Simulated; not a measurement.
# Cs3AlF6: a trial structure relaxed

Where does Cs3AlF6 go from the start given, structure reported for this formula (Fm-3m, No. 225)?

Program: an electronic-structure code. Level of theory: DFT PBEsol, scalar-relativistic, plane waves, PAW. These are calculated values, not measurements.

## 1. The system as given

It takes space group Fm-3m (No. 225, cubic). The conventional cell has a = 9.323 Å, b = 9.323 Å, c = 9.323 Å, α = 90.00°, β = 90.00°, γ = 90.00°. Cs (site symmetry -43m) is surrounded by 12 F at 3.34 Å. Around Cs (site symmetry m-3m) lie 6 F at 2.86 Å. Around Al (site symmetry m-3m) lie 6 F at 1.80 Å. Around F (site symmetry 4mm) lie 1 Al at 1.80 Å.

Coordinates:

```
Cs Al F
1.0
     0.00000    4.66160    4.66160
     4.66160    0.00000    4.66160
     4.66160    4.66160    0.00000
Cs Al F
3 1 6
Direct
  0.75000 0.75000 0.75000
  0.25000 0.25000 0.25000
  0.00000 0.00000 0.00000
  0.50000 0.50000 0.50000
  0.30670 0.69330 0.69330
  0.69330 0.30670 0.69330
  0.69330 0.30670 0.30670
  0.30670 0.69330 0.30670
  0.69330 0.69330 0.30670
  0.30670 0.30670 0.69330
```

## 2. A first look at the start

File input.yaml:

```yaml
crystal:
  lattice:
    - [0.0, 4.6616, 4.6616]
    - [4.6616, 0.0, 4.6616]
    - [4.6616, 4.6616, 0.0]
  atoms:
    - { symbol: Cs, position: [0.75, 0.75, 0.75] }
    - { symbol: Cs, position: [0.25, 0.25, 0.25] }
    - { symbol: Cs, position: [0.0, 0.0, 0.0] }
    - { symbol: Al, position: [0.5, 0.5, 0.5] }
    - { symbol: F, position: [0.3067, 0.6933, 0.6933] }
    - { symbol: F, position: [0.6933, 0.3067, 0.6933] }
    - { symbol: F, position: [0.6933, 0.3067, 0.3067] }
    - { symbol: F, position: [0.3067, 0.6933, 0.3067] }
    - { symbol: F, position: [0.6933, 0.6933, 0.3067] }
    - { symbol: F, position: [0.3067, 0.3067, 0.6933] }
basis:
  ecutwfc: 420
kpoints:
  mp_grid: { grid: [4, 4, 4] }
hamiltonian:
  xc: pbesol
scf:
  occupations: { method: gaussian, width: 0.1 }
  lower_state_search: "off"
output:
  forces: true
  stress: true
  eigenvalues: true
```

Started as:

```bash
$ dft run input.yaml --threads 1 --pin off --max-ram 2560MiB --backend cpu --events-out ev --progress --plain --runs-dir out
```

Standard output, shortened:

```text
Warning: RAYON_NUM_THREADS=1 ignored (pool sized by the plan → 1); use --threads N
[...]
Pseudopotentials: kind: paw
Pseudopotential: Cs, paw, valence charge 9, recommended cutoff 420 eV (normal), Cs.paw
Pseudopotential: Al, paw, valence charge 3, recommended cutoff 420 eV (normal), Al.paw
Pseudopotential: F, paw, valence charge 7, recommended cutoff 420 eV (normal), F.paw
Functional definition: PBEsol
[...]
Crystal: 10 atoms, lattice volume = 202.598 Å³
Basis set: ecut = 420 eV, 3839 PW (Γ), exchange–correlation on 90×90×90 points (8 copies of the dense FFT grid, shifted against one another)
Bands: 46, of which v1, the nominal top of the filled ones, is band 36 counted from 1 (35 counted from 0)
Symmetry: 48 space group operations
Space group: Fm-3m (ITA 225), of the structure as read, at distance tolerance 5.9e-5 Å
k-points: 8 of 64
[...]
SCF iter   1: F=—  HF=-22099.306456 eV  |F-HF|=—  |Δ(HF+E_count)|=         —  Δρ=1.02e-2  dr2=1.32e-1  ethr=1.77e-3  ⟨swp⟩=11.8  Hψ=1936  notcnv=0
[...]
SCF iter   6: F=-22099.268360 eV  HF=-22099.268360 eV  |F-HF|=2.17e-8  |Δ(HF+E_count)|=   5.80e-7  Δρ=4.62e-6  dr2=4.01e-8  ethr=1.39e-10  ⟨swp⟩=8.2  Hψ=1596  notcnv=0
[...]
SCF converged after 6 iterations
Free energy (F): -22099.268360 eV
[...]
E sigma→0 (E₀):  -22099.268360 eV
Fermi energy:    5.500439 eV
[...]
--- Forces (eV/Å), atoms counted from 1 ---
  atom   1  Cs     0.00000000    -0.00000000    -0.00000000
  atom   2  Cs    -0.00000000     0.00000000    -0.00000000
  atom   3  Cs    -0.00000000     0.00000000    -0.00000000
  atom   4  Al    -0.00000000    -0.00000000     0.00000000
  atom   5  F      0.62802383     0.00000000    -0.00000000
  atom   6  F     -0.00000000     0.62802383     0.00000000
  atom   7  F     -0.62802383    -0.00000000     0.00000000
  atom   8  F      0.00000000    -0.62802383    -0.00000000
[...]
--- Stress (GPa, compression-positive) ---
        0.102187       0.000000      -0.000000
        0.000000       0.102187      -0.000000
        0.000000       0.000000       0.102187
  P = ⅓ Tr σ = 0.1022 GPa (1.022 kbar)
--- Band table (eV; the first three rows and the last of 8) ---
[...]
```

Run time: 4.6 s. Hardware: 1 thread of Arm Neoverse V1, shared host; peak memory 0.43 GiB.

Read-out: pressure 0.1 GPa, largest force 0.63 eV/Å, gap on this mesh 6.17 eV. With stress or forces this large, a rough relaxation on a coarse mesh goes ahead of the careful one.

## 3. A loose first relaxation

input.yaml, as its differences from that of step 2:

```diff
@@ -29 +29,6 @@
   eigenvalues: true
+relax:
+  adjacent_minimum: "off"
+  f_tol: 0.04
+  max_steps: 70
+  cell: { stress_tol: 0.4 }
```

Started as:

```bash
$ dft run input.yaml --threads 1 --pin off --max-ram 2560MiB --backend cpu --events-out ev --progress --plain --runs-dir out
```

Standard output:

```text
Warning: RAYON_NUM_THREADS=1 ignored (pool sized by the plan → 1); use --threads N
Engine: dft, aarch64-unknown-linux-gnu
Pseudopotentials: kind: paw
Pseudopotential: Cs, paw, valence charge 9, recommended cutoff 420 eV (normal), Cs.paw
Pseudopotential: Al, paw, valence charge 3, recommended cutoff 420 eV (normal), Al.paw
Pseudopotential: F, paw, valence charge 7, recommended cutoff 420 eV (normal), F.paw
Functional definition: PBEsol
  exchange = pbesol_x
  correlation = pbesol_c
Crystal: 10 atoms, lattice volume = 202.598 Å³
Basis set: ecut = 420 eV, 3839 PW (Γ), exchange–correlation on 90×90×90 points (8 copies of the dense FFT grid, shifted against one another)
Bands: 46, of which v1, the nominal top of the filled ones, is band 36 counted from 1 (35 counted from 0)
Symmetry: 48 space group operations
Space group: Fm-3m (ITA 225), of the structure as read, at distance tolerance 5.9e-5 Å
k-points: 8 of 64
Non-local potential: Cs, projectors of the file, l = 0: 3, l = 1: 2, l = 2: 2, l = 3: 2
Non-local potential: Al, projectors of the file, l = 0: 2, l = 1: 2, l = 2: 1
Non-local potential: F, projectors of the file, l = 0: 2, l = 1: 2, l = 2: 1
PAW form: soft (Blöchl's): semilocal exchange-correlation on the pseudo side does not see the compensation charge
PAW frozen core: Cs, regenerated for the run's functional, and the local potential with it (the file was generated under x = pbe(κ = 0.804, μ = 0.2195149727645171), c = pbe(β = 0.06672455060314922))
PAW frozen core: Al, regenerated for the run's functional, and the local potential with it (the file was generated under x = pbe(κ = 0.804, μ = 0.2195149727645171), c = pbe(β = 0.06672455060314922))
PAW frozen core: F, regenerated for the run's functional, and the local potential with it (the file was generated under x = pbe(κ = 0.804, μ = 0.2195149727645171), c = pbe(β = 0.06672455060314922))
PAW one-centre angular grid: Cs, 194 points (default); XC on 64 Gauss nodes
PAW one-centre angular grid: Al, 110 points (default); XC on 64 Gauss nodes
PAW one-centre angular grid: F, 110 points (default); XC on 64 Gauss nodes
Initial density: superposition of atomic densities (neutral atoms: chi_scale 0, normalization atom), corrected by the library's trained network
Initial wavefunctions: pseudopotential atomic-orbital guess
Functional: x = pbesol(κ = 0.804, μ = 0.12345679012345678), c = pbesol(β = 0.046)
SCF iter   1: F=—  HF=-22099.306456 eV  |F-HF|=—  |Δ(HF+E_count)|=         —  Δρ=1.02e-2  dr2=1.32e-1  ethr=1.77e-3  ⟨swp⟩=11.8  Hψ=1936  notcnv=0
preconditioner: auto → Resta (q_TF=auto, 2.296 Å⁻¹)  ε∞=3.1  [insulator: Δε(μ)=5.986 eV  Ē_g=15.108 eV  σ=0.100 eV  W_gap=1.00  n_scr=50 (ndim 8)  ℏωp=22.1 eV  f_vac=0.057  D(μ)=0.00/eV (n_scr^D=0)  ε∞_Penn≈3.1]
SCF iter   2: F=—  HF=-22099.268070 eV  |F-HF|=—  |Δ(HF+E_count)|=   3.84e-2  Δρ=1.87e-3  dr2=2.45e-3  ethr=1.83e-4  ⟨swp⟩=2.1  Hψ=749  notcnv=0  defer=12
SCF iter   3: F=—  HF=-22099.267956 eV  |F-HF|=—  |Δ(HF+E_count)|=   1.14e-4  Δρ=5.76e-4  dr2=4.65e-4  ethr=3.40e-6  ⟨swp⟩=2.0  Hψ=638  notcnv=0  defer=12
SCF iter   4: F=—  HF=-22099.268272 eV  |F-HF|=—  |Δ(HF+E_count)|=   3.16e-4  Δρ=9.33e-5  dr2=1.14e-5  ethr=6.46e-7  ⟨swp⟩=3.0  Hψ=726  notcnv=0  defer=12
SCF iter   5: F=—  HF=-22099.268360 eV  |F-HF|=—  |Δ(HF+E_count)|=   8.76e-5  Δρ=2.32e-5  dr2=8.34e-7  ethr=1.59e-8  ⟨swp⟩=2.0  Hψ=585  notcnv=0  defer=12
SCF iter   6: F=-22099.268360 eV  HF=-22099.268360 eV  |F-HF|=2.17e-8  |Δ(HF+E_count)|=   5.80e-7  Δρ=4.62e-6  dr2=4.01e-8  ethr=1.39e-10  ⟨swp⟩=9.9  Hψ=1690  notcnv=0
SCF 1 converged in 6 iterations: F = -22099.268360 eV  dr2 = 4.01e-8
relax step   1: F+E_penalty+E_count = -22099.26836037 eV  Δ(F+E_penalty+E_count) = +0.000e0 eV  max|allowed force component| = 6.280e-1 eV/Å  Δτ_max = 0.0000 Å  P = +0.102 GPa  Ω = 202.598 Å³  (6 SCF iters, dr2 threshold 1.00e-7 eV, accepted)
Crystal: 10 atoms, lattice volume = 188.192 Å³
Basis set: ecut = 420 eV, 3695 PW (Γ), exchange–correlation on 90×90×90 points (8 copies of the dense FFT grid, shifted against one another)
Initial density: handed on by an earlier stage of this run
Initial wavefunctions: those handed on with the density
iter 1 solved again at ethr=1.63e-4 eV; its pass at ethr=3.10e-3 eV (dr2=1.17e-1 eV) is discarded
SCF iter   1: F=—  HF=-22099.377333 eV  |F-HF|=—  |Δ(HF+E_count)|=         —  Δρ=9.57e-3  dr2=1.19e-1  ethr=1.63e-4  ⟨swp⟩=2.0  Hψ=1796  notcnv=0
preconditioner: auto → Resta (q_TF=auto, 2.325 Å⁻¹)  ε∞=3.2  [insulator: Δε(μ)=6.505 eV  Ē_g=15.421 eV  σ=0.100 eV  W_gap=1.00  n_scr=50 (ndim 8)  ℏωp=23.0 eV  f_vac=0.030  D(μ)=0.00/eV (n_scr^D=0)  ε∞_Penn≈3.2]
SCF iter   2: F=—  HF=-22099.343864 eV  |F-HF|=—  |Δ(HF+E_count)|=   3.35e-2  Δρ=4.58e-3  dr2=1.98e-2  ethr=1.63e-4  ⟨swp⟩=2.0  Hψ=585  notcnv=0
SCF iter   3: F=—  HF=-22099.337960 eV  |F-HF|=—  |Δ(HF+E_count)|=   5.90e-3  Δρ=1.88e-3  dr2=5.60e-3  ethr=2.74e-5  ⟨swp⟩=2.8  Hψ=741  notcnv=0
SCF iter   4: F=—  HF=-22099.335856 eV  |F-HF|=—  |Δ(HF+E_count)|=   2.10e-3  Δρ=3.54e-4  dr2=1.66e-4  ethr=7.78e-6  ⟨swp⟩=2.0  Hψ=474  notcnv=0
SCF iter   5: F=—  HF=-22099.335909 eV  |F-HF|=—  |Δ(HF+E_count)|=   5.35e-5  Δρ=5.56e-5  dr2=4.26e-6  ethr=2.31e-7  ⟨swp⟩=2.0  Hψ=563  notcnv=0
SCF iter   6: F=-22099.335913 eV  HF=-22099.335913 eV  |F-HF|=8.21e-8  |Δ(HF+E_count)|=   3.91e-6  Δρ=9.06e-6  dr2=1.30e-7  ethr=1.39e-9  ⟨swp⟩=9.6  Hψ=1701  notcnv=0
SCF 2 converged in 6 iterations: F = -22099.335913 eV  dr2 = 1.30e-7
relax step   2: F+E_penalty+E_count = -22099.33591348 eV  Δ(F+E_penalty+E_count) = -6.755e-2 eV  max|allowed force component| = 7.628e-2 eV/Å  Δτ_max = 0.0559 Å  P = +2.048 GPa  Ω = 188.192 Å³  energy of the carried Pulay correction = +3.604e-2 eV  (6 SCF iters, dr2 threshold 1.00e-6 eV, accepted)
Crystal: 10 atoms, lattice volume = 193.058 Å³
Basis set: ecut = 420 eV, 3767 PW (Γ), exchange–correlation on 90×90×90 points (8 copies of the dense FFT grid, shifted against one another)
iter 1 solved again at ethr=7.64e-6 eV; its pass at ethr=3.10e-3 eV (dr2=5.50e-3 eV) is discarded
SCF iter   1: F=—  HF=-22099.363140 eV  |F-HF|=—  |Δ(HF+E_count)|=         —  Δρ=1.34e-3  dr2=5.57e-3  ethr=7.64e-6  ⟨swp⟩=2.1  Hψ=1886  notcnv=0
preconditioner: auto → Resta (q_TF=auto, 2.315 Å⁻¹)  ε∞=3.1  [insulator: Δε(μ)=6.661 eV  Ē_g=15.503 eV  σ=0.100 eV  W_gap=1.00  n_scr=50 (ndim 8)  ℏωp=22.7 eV  f_vac=0.041  D(μ)=0.00/eV (n_scr^D=0)  ε∞_Penn≈3.1]
SCF iter   2: F=—  HF=-22099.361329 eV  |F-HF|=—  |Δ(HF+E_count)|=   1.81e-3  Δρ=8.16e-4  dr2=1.65e-3  ethr=7.64e-6  ⟨swp⟩=2.5  Hψ=516  notcnv=0
SCF iter   3: F=—  HF=-22099.360711 eV  |F-HF|=—  |Δ(HF+E_count)|=   6.17e-4  Δρ=5.11e-4  dr2=3.87e-4  ethr=2.30e-6  ⟨swp⟩=2.6  Hψ=617  notcnv=0
SCF iter   4: F=—  HF=-22099.360596 eV  |F-HF|=—  |Δ(HF+E_count)|=   1.16e-4  Δρ=1.08e-4  dr2=1.59e-5  ethr=5.37e-7  ⟨swp⟩=2.0  Hψ=577  notcnv=0
SCF iter   5: F=-22099.360602 eV  HF=-22099.360602 eV  |F-HF|=2.70e-7  |Δ(HF+E_count)|=   6.06e-6  Δρ=1.29e-5  dr2=3.27e-7  ethr=1.39e-9  ⟨swp⟩=5.5  Hψ=1760  notcnv=0
SCF 3 converged in 5 iterations: F = -22099.360602 eV  dr2 = 3.27e-7
relax step   3: F+E_penalty+E_count = -22099.36060212 eV  Δ(F+E_penalty+E_count) = -2.469e-2 eV  max|allowed force component| = 1.559e-1 eV/Å  Δτ_max = 0.0027 Å  P = +0.475 GPa  Ω = 193.058 Å³  energy of the carried Pulay correction = +2.358e-2 eV  (5 SCF iters, dr2 threshold 1.00e-6 eV, accepted)
Crystal: 10 atoms, lattice volume = 196.390 Å³
iter 1 solved again at ethr=9.50e-6 eV; its pass at ethr=3.10e-3 eV (dr2=6.84e-3 eV) is discarded
SCF iter   1: F=—  HF=-22099.366626 eV  |F-HF|=—  |Δ(HF+E_count)|=         —  Δρ=2.43e-3  dr2=7.04e-3  ethr=9.50e-6  ⟨swp⟩=2.1  Hψ=1776  notcnv=0
preconditioner: auto → Resta (q_TF=auto, 2.308 Å⁻¹)  ε∞=3.1  [insulator: Δε(μ)=6.533 eV  Ē_g=15.423 eV  σ=0.100 eV  W_gap=1.00  n_scr=50 (ndim 8)  ℏωp=22.5 eV  f_vac=0.044  D(μ)=0.00/eV (n_scr^D=0)  ε∞_Penn≈3.1]
SCF iter   2: F=—  HF=-22099.364640 eV  |F-HF|=—  |Δ(HF+E_count)|=   1.99e-3  Δρ=1.17e-3  dr2=1.26e-3  ethr=9.50e-6  ⟨swp⟩=2.0  Hψ=512  notcnv=0
SCF iter   3: F=—  HF=-22099.364270 eV  |F-HF|=—  |Δ(HF+E_count)|=   3.70e-4  Δρ=4.70e-4  dr2=3.39e-4  ethr=1.75e-6  ⟨swp⟩=3.0  Hψ=688  notcnv=0
SCF iter   4: F=—  HF=-22099.364153 eV  |F-HF|=—  |Δ(HF+E_count)|=   1.17e-4  Δρ=9.14e-5  dr2=1.16e-5  ethr=4.71e-7  ⟨swp⟩=2.0  Hψ=486  notcnv=0
SCF iter   5: F=-22099.364156 eV  HF=-22099.364156 eV  |F-HF|=2.79e-7  |Δ(HF+E_count)|=   2.95e-6  Δρ=1.38e-5  dr2=2.88e-7  ethr=1.39e-9  ⟨swp⟩=5.9  Hψ=1726  notcnv=0
SCF 4 converged in 5 iterations: F = -22099.364156 eV  dr2 = 2.88e-7
relax step   4: F+E_penalty+E_count = -22099.36415618 eV  Δ(F+E_penalty+E_count) = -3.554e-3 eV  max|allowed force component| = 5.344e-4 eV/Å  Δτ_max = 0.0144 Å  P = +0.043 GPa  Ω = 196.390 Å³  energy of the carried Pulay correction = +1.521e-2 eV  (5 SCF iters, dr2 threshold 1.00e-6 eV, accepted)
Initial wavefunctions: pseudopotential atomic-orbital guess (no wavefunctions were taken with the density)
iter 1 solved again at ethr=2.08e-7 eV; its pass at ethr=3.10e-3 eV (dr2=1.50e-4 eV) is discarded
SCF iter   1: F=—  HF=-22099.352704 eV  |F-HF|=—  |Δ(HF+E_count)|=         —  Δρ=2.25e-4  dr2=1.46e-5  ethr=2.08e-7  ⟨swp⟩=3.2  Hψ=2840  notcnv=0
preconditioner: auto → Resta (q_TF=auto, 2.308 Å⁻¹)  ε∞=3.1  [insulator: Δε(μ)=6.472 eV  Ē_g=15.388 eV  σ=0.100 eV  W_gap=1.00  n_scr=50 (ndim 8)  ℏωp=22.5 eV  f_vac=0.044  D(μ)=0.00/eV (n_scr^D=0)  ε∞_Penn≈3.1]
SCF iter   2: F=—  HF=-22099.352610 eV  |F-HF|=—  |Δ(HF+E_count)|=   9.34e-5  Δρ=9.56e-5  dr2=3.67e-6  ethr=2.03e-8  ⟨swp⟩=2.0  Hψ=656  notcnv=0
SCF iter   3: F=—  HF=-22099.352716 eV  |F-HF|=—  |Δ(HF+E_count)|=   1.05e-4  Δρ=4.15e-5  dr2=4.34e-7  ethr=5.09e-9  ⟨swp⟩=2.5  Hψ=535  notcnv=0
SCF iter   4: F=-22099.352716 eV  HF=-22099.352716 eV  |F-HF|=5.70e-9  |Δ(HF+E_count)|=   6.40e-7  Δρ=1.52e-6  dr2=4.39e-9  ethr=8.89e-12  ⟨swp⟩=5.2  Hψ=1768  notcnv=0
SCF 5 converged in 4 iterations: F = -22099.352716 eV  dr2 = 4.39e-9
relax step   5: F+E_penalty+E_count = -22099.35271641 eV  Δ(F+E_penalty+E_count) = +1.144e-2 eV  max|allowed force component| = 8.043e-4 eV/Å  Δτ_max = 0.0000 Å  P = -0.093 GPa  Ω = 196.390 Å³  stress off target by 9.35e-2 GPa  SCF on the basis re-selected at this cell (its energy is not comparable with the rows above)  (4 SCF iters)
basis re-selected at this cell: Δ(F+E_penalty+E_count) = +1.144e-2 eV, ΔP = -0.137 GPa vs the last step (what re-selecting the basis moved, of the pressure what is left beyond the Pulay correction that the steps carried, after the strain that the cell walked since its last selection, with what the two solves' SCF thresholds leave and, on support functions, any second-order correction that the steps lacked; it is no measure of the basis error at this ecutwfc). This SCF's stress stands 9.35e-2 GPa from its target on what of the cell is left free (relax.cell.stress_tol is 4.00e-1 GPa) and its largest allowed force component is 8.04e-4 eV/Å (relax.f_tol is 4.00e-2 eV/Å): within both
SCF converged after 4 iterations
Free energy (F): -22099.352716 eV
Harris-Foulkes:  -22099.352716 eV  (|F-HF|=5.70e-9)
Internal energy: -22099.352716 eV  (E = F + TS)
E sigma→0 (E₀):  -22099.352716 eV
Fermi energy:    5.768923 eV
--- Per-component energies (eV) ---
  E_band       = -289.006718
  E_kinetic    = 1698.566218
  E_local      = -4762.583147  (includes V_loc(G=0)·N_el)
  E_nonlocal   = 544.962280
  E_hartree    = 1859.077982
  E_xc         = -1035.414007
  E_vxc        = -1024.144381  (∫ρ·V_xc dr)
  E_paw        = -16567.427404  (= ΣΔE_a)
  E_vpaw       = -463.976289  (= ΣTr[D̂ρ^β])
  E_aug_tail   = 0.012323  (compensation charges beyond the density's cutoff)
  E_ewald      = -3837.253236
  E_core_change = 0.706275  (= ΣΔE_core)
  E_smearing   = -0.000000  (= −TS)
  E_closure    = 0.000000  (closes the sum)
  Σ components = -22099.352716   (vs F -22099.352716, Δ=0.00e0)
--- Forces (eV/Å), atoms counted from 1 ---
  atom   1  Cs     0.00000000    -0.00000000    -0.00000000
  atom   2  Cs    -0.00000000    -0.00000000     0.00000000
  atom   3  Cs     0.00000000     0.00000000    -0.00000000
  atom   4  Al     0.00000000    -0.00000000    -0.00000000
  atom   5  F     -0.00080432    -0.00000000    -0.00000000
  atom   6  F      0.00000000    -0.00080432     0.00000000
  atom   7  F      0.00080432    -0.00000000     0.00000000
  atom   8  F     -0.00000000     0.00080432    -0.00000000
  atom   9  F     -0.00000000    -0.00000000    -0.00080432
  atom  10  F      0.00000000     0.00000000     0.00080432
  max |Σ_I F_I| component: 1.55e-18 eV/Å
--- Stress (GPa, compression-positive) ---
       -0.093494       0.000000      -0.000000
        0.000000      -0.093494      -0.000000
       -0.000000      -0.000000      -0.093494
  P = ⅓ Tr σ = -0.0935 GPa (-0.935 kbar)
--- Band table (eV; the first three rows and the last of 8) ---
  k-point 0: bands = ["-17.7349", "-17.0252", "-17.0252", "-17.0252", "-16.7671", "-16.7671", "-15.4723", "-15.4596", "-14.8940", "-2.7531", "-2.7531", "-2.7531", "-2.6942", "-2.6942", "-2.6942", "-1.8181", "-1.8181", "-1.8181", "-1.3022", "0.7091", "0.7091", "0.7091", "1.1265", "1.1265", "1.1292", "1.1292", "1.1292", "1.9051", "1.9051", "1.9051", "2.1322", "2.1322", "2.1322", "2.5314", "2.5314", "2.5314", "9.0041", "10.0369", "10.0369", "11.2735", "11.2735", "11.2735", "11.4618", "11.4618", "11.4618", "14.0993"]
  k-point 1: bands = ["-17.6992", "-17.0690", "-17.0214", "-17.0214", "-16.7719", "-16.7719", "-15.4719", "-15.4670", "-14.8852", "-2.8148", "-2.7853", "-2.7853", "-2.5513", "-2.5513", "-2.3648", "-2.1705", "-1.8192", "-1.8192", "-0.8345", "0.2847", "0.2847", "0.4842", "0.9368", "1.0508", "1.0508", "1.5250", "1.5250", "1.8748", "1.8748", "1.9273", "1.9509", "2.0930", "2.0930", "2.5064", "2.5251", "2.5251", "9.6721", "10.4445", "10.4445", "10.8752", "11.0791", "11.0791", "11.8267", "11.8267", "11.8353", "13.0016"]
  k-point 2: bands = ["-17.6582", "-17.1178", "-17.0173", "-17.0173", "-16.7768", "-16.7768", "-15.4769", "-15.4704", "-14.8753", "-2.8193", "-2.7768", "-2.7768", "-2.4389", "-2.4389", "-2.3100", "-2.1047", "-1.8239", "-1.8239", "-0.3564", "-0.0008", "0.0252", "0.0252", "0.7766", "0.9723", "0.9723", "1.7916", "1.7916", "1.8053", "1.8355", "1.8355", "1.9515", "2.0203", "2.0203", "2.4793", "2.5225", "2.5225", "10.6788", "10.9177", "10.9787", "10.9787", "11.1848", "11.4600", "11.4600", "11.5330", "11.5330", "12.5106"]
  k-point 7: bands = ["-17.6441", "-17.0553", "-17.0383", "-17.0383", "-16.8235", "-16.7729", "-15.4771", "-15.4771", "-14.8660", "-2.9059", "-2.6477", "-2.6477", "-2.5158", "-2.2041", "-2.1633", "-1.9985", "-1.9985", "-1.9131", "-0.9919", "-0.0115", "0.4026", "0.4026", "0.8099", "0.8099", "0.8866", "1.1898", "1.5954", "1.8378", "1.8378", "1.9899", "2.0077", "2.1407", "2.1407", "2.3968", "2.5085", "2.5085", "10.3512", "10.3512", "11.0531", "11.2254", "11.2683", "11.6983", "11.6983", "12.0336", "12.0336", "13.0812"]
--- Relaxed structure (4 steps of the walk, 4 accepted, 1 SCFs on fresh bases) ---
  F+E_penalty+E_count = -22099.35271641 eV   max|allowed force component| = 8.043e-4 eV/Å   (the final SCF, on the basis selected at the relaxed cell)
  cell:  # Å, volume = 196.3904 Å³
    - [-5.5730630786589206e-34, 4.613495534588839, 4.613495534588839]
    - [4.61349553458884, -3.6941448061699335e-34, 4.613495534588839]
    - [4.61349553458884, 4.613495534588839, -3.407530046998926e-34]
  atoms:
    - { symbol: Cs, position: [0.7500000000000003, 0.7499999999999999, 0.7499999999999999] }
    - { symbol: Cs, position: [0.2500000000000001, 0.25, 0.24999999999999994] }
    - { symbol: Cs, position: [2.0467176758779092e-19, 2.418848162401154e-19, -2.41884816240116e-19] }
    - { symbol: Al, position: [0.5000000000000002, 0.5, 0.4999999999999999] }
    - { symbol: F, position: [0.30196316343747687, 0.6980368365625234, 0.6980368365625232] }
    - { symbol: F, position: [0.6980368365625237, 0.30196316343747653, 0.6980368365625235] }
    - { symbol: F, position: [0.6980368365625236, 0.3019631634374766, 0.30196316343747653] }
    - { symbol: F, position: [0.3019631634374768, 0.6980368365625234, 0.30196316343747653] }
    - { symbol: F, position: [0.6980368365625237, 0.6980368365625235, 0.3019631634374764] }
    - { symbol: F, position: [0.3019631634374768, 0.3019631634374766, 0.6980368365625234] }
```

Run time: 25 s. Hardware: 1 thread of Arm Neoverse V1, shared host; peak memory 0.46 GiB.

The steps of the relaxation:

```csv
step,E - E(step 1) (eV/cell),largest force component (eV/Å),pressure (GPa),volume (Å³)
1,0.0000,0.6280,0.10,202.60
2,-0.0676,0.0763,2.05,188.19
3,-0.0922,0.1559,0.48,193.06
4,-0.0958,0.0005,0.04,196.39
5,-0.0844,0.0008,-0.09,196.39
```

Step 1 is the start. Step 5 repeats the geometry before it on a plane-wave basis chosen anew for that cell, so its energy need not be comparable with the rows above.

Lengths and angles in the start's conventional setting:

|  | before | after | change |
| --- | --- | --- | --- |
| a (Å) | 9.323 | 9.227 | -1.0 % |
| b (Å) | 9.323 | 9.227 | -1.0 % |
| c (Å) | 9.323 | 9.227 | -1.0 % |
| volume (Å³/atom) | 20.26 | 19.64 | -3.1 % |
| shortest distance (Å) | 1.802 | 1.827 | +1.4 % |
| space group (0.01 Å) | Fm-3m | Fm-3m | same |

Forces and stress were held to the start's 48 operations: a distortion of lower symmetry was not tested.

(Part 1 of 2 ends here.)
